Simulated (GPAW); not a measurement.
Crystal: TiPd.

```
Pd Ti
1.0
     2.81471    0.00000    0.00000
     0.00000    2.81471    0.00000
     0.00000    0.00000    3.86576
Pd Ti
1 1
Direct
  0.50000 0.50000 0.50000
  0.00000 0.00000 0.00000
```

The cell comes from a database or a generator and needn't be the stable form of this composition.

```yaml
Program: GPAW 26.7.0
Task: relaxation of cell and atoms
Functional: RPBE
Potentials_or_basis: the program's PAW data sets (release 1.2.1) made for this functional
Cutoff: 600 eV
Basis: pw
k_mesh: 9 × 9 × 7
Occupations: fermi-dirac, width 0.05 eV
Spin: no spin polarisation
```

At the start: pressure 7.1 GPa; volume 15.31 Å³/atom.

Task: How do energy, volume and symmetry change on relaxing?

Result: Over 8 steps the energy falls by 17.5 meV/atom and the volume is 16.02 Å³/atom (+4.6 %); space group P4/mmm (No. 123, to 0.05 Å).

Step by step:
| step | energy change (eV) | largest force (eV/Å) | pressure (GPa) | volume (Å³) |
| --- | --- | --- | --- | --- |
| 1 | 0.0000 | 0.0000 | 7.06 | 30.63 |
| 2 | -0.0176 | 0.0000 | 4.59 | 31.07 |
| 3 | -0.0338 | 0.0000 | 0.20 | 31.97 |
| 4 | -0.0341 | 0.0000 | -0.05 | 32.02 |
| 5 | -0.0346 | 0.0000 | -0.30 | 32.09 |
| 6 | -0.0349 | 0.0000 | -0.36 | 32.11 |
| 7 | -0.0350 | 0.0000 | -0.19 | 32.07 |
| 8 | -0.0349 | 0.0000 | -0.04 | 32.04 |

Final structure:
```yaml
crystal:
  lattice:
    - [2.87113, 0.00000, 0.00000]
    - [0.00000, 2.87113, 0.00000]
    - [0.00000, 0.00000, 3.88707]
  atoms:
    - { symbol: Pd, position: [0.50000, 0.50000, 0.50000] }
    - { symbol: Ti, position: [0.00000, 0.00000, 0.00000] }
```

Caveat: the real-space grid changes only in steps as the cell moves.

Timing: the RPBE cell relaxation behind this (2 atoms in its input) took 3.8 min of wall time on one thread of Arm Neoverse V2. The host was shared, so the time is rough.
